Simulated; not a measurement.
# GdBi (rocksalt): exchange couplings and spin waves of the lower order

Aim: map the magnet GdBi (rocksalt) on a Heisenberg model by the force theorem, and read spin waves, ordering temperature and anisotropy. The start comes from a prototype table, not from a measured structure.

Method: DFT PBE+U (U_eff = 6 eV on Gd 4f), scalar-relativistic, plane waves, PAW.

3 further runs of the same task are left out: 3 set aside as unsound or not needed. Runs told in other sessions of the task aren't counted.

**The experiment to reproduce.**

GdBi crystallises in the cubic rock salt structure, space group Fm-3m [3]. The experimental lattice constant of the bulk, quoted from earlier work, is 0.632 nm [2].

The compound orders antiferromagnetically. The Néel temperature is 27.5 K in a single crystal grown from Bi flux [3], and a Bridgman-grown crystal shows a susceptibility peak at the same temperature [4]. A kink in the susceptibility of another bulk crystal, with the field along [100], gives 28 K [2]. An epitaxial (111) film on BaF₂, capped with BaF₂, orders at 30 K, as read from the anisotropy of its susceptibility in torque magnetometry [2]. The different criterion may contribute to the higher film value. Earlier neutron diffraction work, quoted in a later paper, found type-II antiferromagnetic order but could not distinguish the II-A and II-B arrangements [1]. In either case the magnetic cell is larger than the chemical one.

Curie–Weiss fits to the paramagnetic susceptibility give an effective moment of 8.1 μB per Gd for the Bi-flux crystal [3] and about 8 μB for the Bridgman crystal [4]. The Curie constant printed with the former corresponds to about 8.0 μB, so the two results agree. Both are close to the free Gd³⁺ value. They are not ordered moments: the quantity to set beside a calculated spin moment is about 7 μB for a half-filled 4f shell.

Shubnikov–de Haas oscillations in the Bi-flux crystal, measured in the antiferromagnetic state at 11–14 T, have frequencies of 462, 872, 1641, 2205 and 2564 T, labelled α₁ to α₅ [3]. The temperature dependence of the amplitudes gives cyclotron masses of 0.36 mₑ for α₁, 0.35 mₑ for α₂, 0.72 mₑ for α₃ and 0.78 mₑ for α₅ [3]. These masses include the enhancement by electron–phonon coupling, which raises them above the bare band masses.

Angle-resolved photoemission at 6.5 K, on (001) surfaces of In-flux crystals cleaved in situ, places the top of a hole-like bulk band at the surface zone centre 382 meV below the Fermi level with 6.7 eV photons, and 356 meV below it with 21.2 eV photons [1]. The second value was read from a patch of intensity above two crossing linear dispersions [1]. The photon energies select different momenta normal to the surface, which may account for the 26 meV difference.

Sources

[1] "Long-range magnetic order induced surface state in GdBi and DyBi" (2024, arXiv:2406.12039)
[2] "Band engineering of a magnetic thin film rare earth monopnictide" (2019, arXiv:1904.02582)
[3] "Antiferromagnetism and large magnetoresistance in GdBi single crystal" (2021, arXiv:2111.13836)
[4] "Universal Role of Combined Symmetry for the Protection of the Dirac Cone in Antiferromagnetic Topological Insulators" (2024, arXiv:2406.13639)

The values used for the comparison:

“Antiferromagnetism and large magnetoresistance in GdBi single crystal”, 2021, arxiv:2111.13836 reports, for a bulk crystal of GdBi: ordering temperature 27.5 K.

The results are compared with them further down.

**1. Starting point**

Symmetry: Fm-3m, No. 225, cubic system. Conventional cell: a = 6.398 Å, b = 6.398 Å, c = 6.398 Å, α = 90.00°, β = 90.00°, γ = 90.00°. Around Gd (site symmetry m-3m) lie 6 Bi at 3.20 Å. Bi (site symmetry m-3m) is surrounded by 6 Gd at 3.20 Å.

Structure file:

```xyz
4
Lattice="0.0000 3.1992 3.1992 3.1992 0.0000 3.1992 6.3983 6.3983 0.0000" Properties=species:S:1:pos:R:3 pbc="T T T"
Gd    3.1992    3.1992    3.1992
Bi    0.0000    0.0000    0.0000
Gd    6.3983    6.3983    3.1992
Bi    3.1992    3.1992    0.0000
```

The moments start at Gd 7.84, -7.84 μB.

**2. Exchange couplings, spin waves and anisotropy by the force theorem**

input.yaml reads:

```yaml
crystal:
  lattice:
    - [0.0, 3.1991659193, 3.1991659193]
    - [3.1991659193, 0.0, 3.1991659193]
    - [6.3983318386, 6.3983318386, 0.0]
  atoms:
    - { symbol: Gd, position: [0.5, 0.5, 0.25], spin: 7.84 }
    - { symbol: Bi, position: [0.0, 0.0, 0.0] }
    - { symbol: Gd, position: [0.5, 0.5, 0.75], spin: -7.84 }
    - { symbol: Bi, position: [0.0, 0.0, 0.5] }
basis:
  ecutwfc: 420
  ecutrho_ratio: 4
kpoints:
  mp_grid: { grid: [8, 8, 8] }
  band_path:
    path:
      - [[0.0, 0.0, 0.0], [0.5, 0.0, 1.0], [0.625, 0.25, 1.25]]
      - [[0.375, 0.375, 1.5], [0.0, 0.0, 0.0], [0.5, 0.5, 1.0], [0.5, 0.25, 1.5], [0.5, 0.0, 1.0]]
    npoints: 6
hamiltonian:
  xc: pbe
  hubbard: { sites: [{ species: Gd, l: f, u_eff: 6.0 }] }
scf:
  occupations: { method: gaussian, width: 0.05 }
  lower_state_search: "off"
output:
  forces: true
  stress: true
  eigenvalues: true
  populations: true
  hubbard: { sites: [{ species: Gd, l: f }] }
  eigenstates:
    nscf_kmesh: { grid: [8, 8, 8] }
    top_band: c82
    exchange_couplings: { magnetic: [{ site: 0 }, { site: 2 }] }
    magnetocrystalline_anisotropy: {}
magnetization:
  spin_polarized: true
checkpoint:
  read: start.run
  write: ck
  compress: false
  write_wavefunctions: false
  write_every: 100000
```

The run starts from a saved state of the same cell, the folder start.run.

Run with:

```console
> dft run input.yaml --threads 4 --pin off --max-ram 9216MiB --backend cpu --events-out ev --progress --plain --runs-dir out
```

Output:

```text
Warning: checkpoint.read: spin seed differs: saved 062105b067e6…, current afee5421eba9…; the loaded state replaces the seed-built initial guess (but the starting_ns of a DFT+U solve that opens without the state's occupation matrices), so the run may converge into the producing seed's basin, or, where the symmetry group that follows from this deck's starting moments and starting_ns does not hold the saved magnetisation, lose that magnetisation at its first build. Where atoms have moved since the state was saved, this difference can also decide whether moments are moved with them. A self-consistent run of this deck without the state starts from its starting moments and, under a DFT+U term, its starting_ns
Warning: RAYON_NUM_THREADS=4 ignored (pool sized by the plan → 4); use --threads N
Gd: projections on atomic orbitals take those of the free atom [Kr 4d10] 4f7 5s2 5p6 5d1 6s2, of charge +0.00 (hamiltonian.pseudopotentials.projection_atoms); the dataset's partial waves leave at most 2.5e-4 of an orbital's norm unspanned inside its sphere
Bi: projections on atomic orbitals take those of the free atom [Xe 4f14] 5d10 6s2 6p3, of charge +0.00 (hamiltonian.pseudopotentials.projection_atoms); the dataset's partial waves leave at most 4.7e-5 of an orbital's norm unspanned inside its sphere
Engine: dft, x86_64-unknown-linux-gnu
Pseudopotentials: kind: paw
Pseudopotential: Gd, paw, valence charge 18, recommended cutoff 420 eV (normal), Gd.paw
Pseudopotential: Bi, paw, valence charge 15, recommended cutoff 420 eV (normal), Bi.paw
Functional definition: PBE
  parameter kappa = 0.804
  parameter beta = 0.06672455060314922
  exchange = pbe_x(kappa = kappa, mu = beta*pi^2/3)
  correlation = pbe_c(beta = beta)
Crystal: 4 atoms, lattice volume = 130.970 Å³
Basis set: ecut = 420 eV, 2503 PW (Γ), exchange–correlation on 64×64×128 points (8 copies of the dense FFT grid, shifted against one another)
Bands: 50, of which v1, the nominal top of the filled ones, is band 33 counted from 1 (32 counted from 0)
Symmetry: 12 space group operations
Space group: R-3m (ITA 166), of the structure as read, at distance tolerance 5.1e-5 Å
Magnetic group: BNS 166.102 (UNI 1332), of the structure as read, at distance tolerance 5.1e-5 Å
k-points: 65 of 512
Non-local potential: Gd, projectors of the file, l = 0: 3, l = 1: 2, l = 2: 2, l = 3: 3
Non-local potential: Bi, projectors of the file, l = 0: 2, l = 1: 2, l = 2: 2, l = 3: 2
PAW form: soft (Blöchl's): semilocal exchange-correlation on the pseudo side does not see the compensation charge
PAW one-centre angular grid: Gd, 590 points (default); XC on 64 Gauss nodes
PAW one-centre angular grid: Bi, 590 points (default); XC on 64 Gauss nodes
Initial density: read from a saved state, or passed on in memory by an earlier SCF of this step, an earlier step, the calling program or the single point that the run made first
Stability of the state it starts from, as read at its close in the collinear treatment: not read negative (Ritz values of 1 − χ₀K, real part plus size of imaginary part, from 1.0 to 1.2, by its mixing steps under the symmetry group of the SCF that read it); its run was given moments
Starting moments: Σ|m| = 15.68 μB on 2 of 4 sites; this step starts from the density that it was given
Initial wavefunctions: pseudopotential atomic-orbital guess
Functional: x = pbe(κ = 0.804, μ = 0.2195149727645171), c = pbe(β = 0.06672455060314922)
the translation (0, 0, 0.5) carries every atom to within crystal.symmetry.tolerance of an atom of its element with the starting moment reversed, but both spin channels are solved: the run starts from a saved state that isn't shown to keep it, or this solve from the single point that its walk made first
iter 1 solved again at ethr=3.08e-8 eV; its pass at ethr=3.10e-3 eV (dr2=2.03e-5 eV) is discarded
SCF iter   1: F=—  HF=-43460.889024 eV  |F-HF|=—  |Δ(HF+E_count)|=         —  Δρ=7.09e-5 (↑7.09e-5 ↓7.09e-5)  dr2=4.59e-5  dr2_m=4.22e-7  M=0.000 μB ∫|m|=14.633 μB  β_m=0.30  ethr=3.08e-8  ⟨swp⟩=4.1  Hψ=46262  notcnv=0
eigensolver tolerance schedule calibrated: the retry pair's looser diagonalisation under-reported the residual by θ = 0.56 (0.11/decade); ethr = c·dr2/N_el runs at the constant in force after the calibration composes with the one it found (an armed cap, an earlier calibration), c = 8.1e-2
preconditioner: auto → Kerker (q_TF=auto, 2.434 Å⁻¹)  [metal: Δε(μ)=0.043 eV  Ē_g=17.145 eV  σ=0.050 eV  W_gap=0.41  n_scr=28 (ndim 8)  ℏωp=25.5 eV  f_vac=0.000  D(μ)=1.02/eV (n_scr^D=2)]
spin=Collinear: Kerker preconditioning applied to the charge; magnetization (m = ρ↑ − ρ↓) channel mixes plain (no charge-response kernel on spin).
SCF iter   2: F=—  HF=-43460.889019 eV  |F-HF|=—  |Δ(HF+E_count)|=   4.36e-6  Δρ=5.54e-5 (↑5.54e-5 ↓5.54e-5)  dr2=2.82e-5  dr2_m=2.18e-7  M=0.000 μB ∫|m|=14.633 μB  β_m=0.63  ethr=3.08e-8  ⟨swp⟩=1.1  Hψ=6522  notcnv=0
SCF iter   3: F=—  HF=-43460.889013 eV  |F-HF|=—  |Δ(HF+E_count)|=   6.04e-6  Δρ=9.39e-6 (↑9.39e-6 ↓9.38e-6)  dr2=7.23e-7  dr2_m=3.35e-9  M=-0.000 μB ∫|m|=14.633 μB  β_m=0.78  ethr=3.08e-8  ⟨swp⟩=2.1  Hψ=8444  notcnv=0
SCF iter   4: F=—  HF=-43460.889013 eV  |F-HF|=—  |Δ(HF+E_count)|=   4.51e-8  Δρ=3.89e-6 (↑3.88e-6 ↓3.89e-6)  dr2=1.24e-7  dr2_m=1.71e-9  M=-0.000 μB ∫|m|=14.633 μB  β_m=0.74  ethr=1.22e-10  ⟨swp⟩=7.3  Hψ=29870  notcnv=0
SCF iter   5: F=-43460.889013 eV  HF=-43460.889013 eV  |F-HF|=1.07e-9  |Δ(HF+E_count)|=   4.90e-9  Δρ=1.80e-6 (↑1.79e-6 ↓1.80e-6)  dr2=2.44e-8  dr2_m=2.25e-10  M=-0.000 μB ∫|m|=14.633 μB  ethr=1.22e-10  ⟨swp⟩=5.1  Hψ=24590  notcnv=0
SCF 1 converged in 5 iterations: F = -43460.889013 eV  dr2 = 2.44e-8
NSCF: frozen V_eff on 38 k-points
the translation (0, 0, 0.5) carries every atom to within crystal.symmetry.tolerance of an atom of its element with the starting moment reversed, but both spin channels are solved: the SCF whose density it solves on was not solved under it
NSCF: frozen V_eff on 65 k-points
Magnetocrystalline anisotropy: 0 of 65 k-points coupled
Magnetocrystalline anisotropy: 61 of 65 k-points coupled
Magnetocrystalline anisotropy: 65 of 65 k-points coupled
WARN: output.eigenstates.magnetocrystalline_anisotropy: its error can be most of it. The directions' energies differ by 6.60e-5 eV, and taking the induced magnetisation to first order in the spin–orbit coupling leaves an estimated error of 3.63e-4 eV. Compare self-consistent runs with magnetization.spin_orbit
Exchange couplings: 0 of 4 parts done
Exchange couplings: 1 of 4 parts done
Exchange couplings: 2 of 4 parts done
Exchange couplings: 3 of 4 parts done
Exchange couplings: 0 of 7 parts done
Exchange couplings: 1 of 7 parts done
Exchange couplings: 2 of 7 parts done
Exchange couplings: 3 of 7 parts done
Exchange couplings: 4 of 7 parts done
Exchange couplings: 5 of 7 parts done
Exchange couplings: 6 of 7 parts done
SCF converged after 5 iterations
Magnetization: -0.0000 μB (33.0000 up, 33.0000 down)
Absolute magnetization: 14.6336 μB (∫|ρ↑−ρ↓|, with the PAW one-centre terms)
Spin contamination: 7.0588 ħ² per cell (⟨S²⟩ above its minimum at these occupations)
Per-site moments (μB) at R_I (Å): [(7.125700429499592, 1.3196559417112501), (-2.2325031144329878e-9, 1.31965594171125), (-7.125700436044562, 1.31965594171125), (-2.232503570027808e-9, 1.3196559417112501)]
Free energy (F): -43460.889013 eV
Harris-Foulkes:  -43460.889013 eV  (|F-HF|=1.07e-9)
Internal energy: -43460.887739 eV  (E = F + TS)
E sigma→0 (E₀):  -43460.888376 eV
Entropy (-TS):   -0.001274 eV (-0.319 meV/atom)
Fermi energy:    11.447944 eV
--- Per-component energies (eV) ---
  E_band       = -312.996401
  E_kinetic    = 1415.571201
  E_local      = -7359.381211  (includes V_loc(G=0)·N_el)
  E_nonlocal   = 1685.024129
  E_hartree    = 2779.267763
  E_xc         = -769.742012
  E_vxc        = -795.764686  (∫ρ·V_xc dr)
  E_hubbard    = 0.130217  (on-site DFT+U / exact-exchange correction)
  E_vhub       = -41.843697  (the Hubbard potential's part of the band-sum identity)
  E_paw        = -34222.630927  (= ΣΔE_a)
  E_vpaw       = -775.142242  (= ΣTr[D̂ρ^β])
  E_aug_tail   = -0.000877  (compensation charges beyond the density's cutoff)
  E_ewald      = -6989.126021
  E_smearing   = -0.001274  (= −TS)
  E_closure    = 0.000000  (closes the sum)
  Σ components = -43460.889013   (vs F -43460.889013, Δ=0.00e0)
--- Forces (eV/Å), atoms counted from 1 ---
  atom   1  Gd     0.00000000     0.00000000    -0.00000000
  atom   2  Bi    -0.00000001    -0.00000001     0.00000001
  atom   3  Gd     0.00000000    -0.00000000    -0.00000000
  atom   4  Bi     0.00000001     0.00000001    -0.00000001
  max |Σ_I F_I| component: 0.00e0 eV/Å
--- Stress (GPa, compression-positive) ---
       -0.011447       0.028925      -0.028925
        0.028925      -0.011447      -0.028925
       -0.028925      -0.028925      -0.011447
  P = ⅓ Tr σ = -0.0114 GPa (-0.114 kbar)
--- Band table (eV; the first three rows and the last of 130) ---
  k-point 0 ↑: bands = ["-34.5327", "-31.3973", "-11.8880", "-11.8802", "-11.8802", "-10.5340", "-10.5340", "-10.5236", "-10.5236", "-10.4709", "-10.4709", "-10.4700", "-10.4690", "-10.4621", "-10.4621", "-9.5818", "-9.4605", "-9.4605", "0.3994", "1.4160", "2.7410", "2.7506", "2.7506", "2.7570", "2.7570", "2.7664", "2.7978", "7.3652", "9.6523", "9.6523", "12.1502", "12.1587", "12.1587", "12.4341", "12.4341", "12.4482", "13.1952", "13.1952", "13.6911", "13.9396", "14.0401", "14.0401", "14.0864", "14.1255", "14.2420", "14.2420", "14.2449", "14.2449", "14.4220", "14.8019"]
  k-point 1 ↑: bands = ["-34.5327", "-31.3974", "-11.8878", "-11.8801", "-11.8801", "-10.5505", "-10.5505", "-10.5071", "-10.5071", "-10.4722", "-10.4705", "-10.4705", "-10.4669", "-10.4625", "-10.4625", "-9.5821", "-9.4608", "-9.4608", "0.4322", "1.3695", "2.7410", "2.7505", "2.7505", "2.7570", "2.7570", "2.7664", "2.7931", "7.4817", "9.6996", "9.6996", "11.5413", "11.8341", "11.8341", "12.5162", "12.5162", "12.6023", "13.4714", "13.4714", "13.7978", "14.0045", "14.0242", "14.0242", "14.0864", "14.1084", "14.1706", "14.1706", "14.3106", "14.3106", "14.4720", "15.1824"]
  k-point 2 ↑: bands = ["-34.5327", "-31.3974", "-11.8875", "-11.8798", "-11.8798", "-10.5679", "-10.5679", "-10.4898", "-10.4898", "-10.4744", "-10.4690", "-10.4690", "-10.4649", "-10.4634", "-10.4634", "-9.5829", "-9.4616", "-9.4616", "0.5276", "1.2414", "2.7411", "2.7504", "2.7504", "2.7570", "2.7570", "2.7664", "2.7828", "7.8166", "9.8395", "9.8395", "10.6642", "11.3360", "11.3360", "12.6221", "12.6221", "12.6310", "13.5436", "13.8255", "13.8255", "13.9047", "13.9047", "14.0300", "14.0864", "14.0943", "14.0943", "14.1580", "14.6167", "14.6167", "15.2408", "15.8027"]
  k-point 64 ↓: bands = ["-34.5309", "-31.3948", "-11.9082", "-11.9025", "-11.9004", "-10.5678", "-10.5340", "-10.5320", "-10.4935", "-10.4684", "-10.4618", "-10.4614", "-10.4598", "-10.4563", "-10.4561", "-9.5776", "-9.5282", "-9.4873", "1.3203", "1.3412", "2.7464", "2.7492", "2.7521", "2.7522", "2.7612", "2.7751", "2.7888", "8.3581", "8.4215", "9.3022", "9.3786", "9.7683", "9.7742", "13.2423", "13.4176", "13.4243", "13.7681", "13.9948", "14.0073", "14.0329", "14.0712", "14.0983", "14.1480", "14.2634", "14.3736", "14.7434", "14.9447", "15.0195", "15.6782", "16.0992"]
Occupation matrices written to <dir>
--- Löwdin populations: 4 sites ---
  site symbol       q [e]    m [muB]
     0     Gd     17.5307     7.2602
     1     Bi     15.4269    -0.0000
     2     Gd     17.5307    -7.2602
     3     Bi     15.4269    -0.0000
  spilling = 0.001284 (of n_electrons = 66.000000)
--- Occupation matrices: 2 shells (run DFT+U table (all-electron-ortho-atomic); ε = 2.69e-4) ---
  Gd0 f_4F: site group Oh (m-3m); on the run's cell D3d (-3m)
  Gd0 f_4F up     Tr n = 6.9978  λ = 1.000 1.000 1.000 1.000 1.000 1.000 1.000  [7× z3 0.14 (T1u 0.43) T1u(0.43)/Eu(0.57)]
  Gd0 f_4F dn     Tr n = 0.0196  λ = 0.000 0.002 0.002 0.002 0.004 0.004 0.005  [xyz 1.00 (A2u 1.00) A2u(1.00)/A2u(1.00) | 3× z(x2-y2) 0.33 (T2u 1.00) T2u(1.00)/Eu(0.67) | 3× z3 0.33 (T1u 1.00) T1u(1.00)/Eu(0.67)]
  Gd2 f_4F: site group Oh (m-3m); on the run's cell D3d (-3m)
  Gd2 f_4F up     Tr n = 0.0196  λ = 0.000 0.002 0.002 0.002 0.004 0.004 0.005  [xyz 1.00 (A2u 1.00) A2u(1.00)/A2u(1.00) | 3× z(x2-y2) 0.33 (T2u 1.00) T2u(1.00)/Eu(0.67) | 3× z3 0.33 (T1u 1.00) T1u(1.00)/Eu(0.67)]
  Gd2 f_4F dn     Tr n = 6.9978  λ = 1.000 1.000 1.000 1.000 1.000 1.000 1.000  [7× z3 0.14 (T1u 0.43) T1u(0.43)/Eu(0.57)]
  Tr n, λ and their labels are of the run-group-symmetrised matrices; stabiliser: 24 of 48 elements of G0×{1,Θ} (closed), max defect 3.1e-9 at τ = 5.7e-5
```

Run time: 6.3 min. Hardware: 4 threads of Intel Xeon 6975P-C (Granite Rapids), shared host; peak memory 5.4 GiB.

This gives: volume 32.742 Å³/atom, pressure -0.01 GPa, no gap, spin moments in the atoms' spheres Gd 7.13, -7.13 μB.

The couplings, shell by shell. The energy is minus the sum of J e_i·e_j over ordered pairs of unit vectors, so each pair counts twice and positive J favours parallel moments:

| atom | partner | distance (Å) | neighbours | J (meV) |
| --- | --- | --- | --- | --- |
| Gd1 | Gd1 | 4.52 | 6 | -0.084 |
| Gd1 | Gd3 | 4.52 | 6 | -0.111 |
| Gd3 | Gd3 | 4.52 | 6 | -0.084 |
| Gd1 | Gd3 | 6.40 | 6 | -0.726 |
| Gd1 | Gd1 | 7.84 | 6 | -0.037 |
| Gd1 | Gd1 | 7.84 | 6 | -0.038 |
| Gd1 | Gd3 | 7.84 | 12 | -0.043 |
| Gd3 | Gd3 | 7.84 | 6 | -0.037 |
| Gd3 | Gd3 | 7.84 | 6 | -0.038 |
| Gd1 | Gd1 | 9.05 | 6 | 0.001 |
| Gd1 | Gd1 | 9.05 | 6 | -0.001 |
| Gd3 | Gd3 | 9.05 | 6 | 0.001 |
| Gd3 | Gd3 | 9.05 | 6 | -0.001 |
| Gd1 | Gd1 | 10.12 | 12 | -0.038 |

Spin-wave energies at the named points (meV):

| point | modes |
| --- | --- |
| Γ | 0.00 0.00 |
| X | 0.80 0.80 |
| U | 2.32 2.32 |
| K | 2.29 2.29 |
| Γ | 0.00 0.00 |
| L | 0.80 0.80 |
| W | 2.46 2.46 |
| X | 0.80 0.80 |

Anisotropy by the force theorem, counted from the first direction:

| direction | energy (meV/cell) | spread over meshes (meV/cell) |
| --- | --- | --- |
| (-0.58, -0.58, 0.58) | 0.0000 | 0.000 |
| (0.00, 0.71, 0.71) | -0.0660 | 0.307 |
| (-0.41, 0.82, 0.41) | -0.0660 | 0.272 |
| (-0.41, 0.09, 0.91) | -0.0397 | 0.255 |
| (-0.70, 0.17, 0.70) | -0.0349 | 0.200 |

**3. Results**

| quantity | value |
| --- | --- |
| strongest shell | Gd–Gd at 6.40 Å, J = -0.726 meV × 6 |
| highest spin wave on the path | 2.6 meV |
| mean-field ordering temperature | 35 K at q = (0.00, 0.00, 0.00) |
| ordering temperature, random-phase (Tyablikov) | 25 K |
| anisotropy | not resolved |

The shell that weighs most is Gd–Gd at 6.40 Å and favours opposed moments. No spin-wave energy is negative on the path. For classical moments, mean-field theory puts the ordering at 35 K and the random-phase form, which counts the spin waves, at 25 K. Against the measured ordering temperature of GdBi, 27.5 K (“Antiferromagnetism and large magnetoresistance in GdBi single crystal”, 2021, arxiv:2111.13836), the calculated 25 K is off by -8.4 %. 3 values of this kind are on record (27.3 to 28 K); this one was drawn at random among those near their median. The couplings are for classical moments, without spin–orbit coupling. The couplings belong to the order typed, which need not be the compound's real one. The anisotropy, 0.0660 meV per cell, is smaller than its spread over meshes, so no easy axis is named. With a Hubbard U or exact exchange the result depends on the state in which the open shell ends, and a lower one can't be excluded. Spin–orbit coupling enters the anisotropy alone, not the self-consistent state or the couplings.
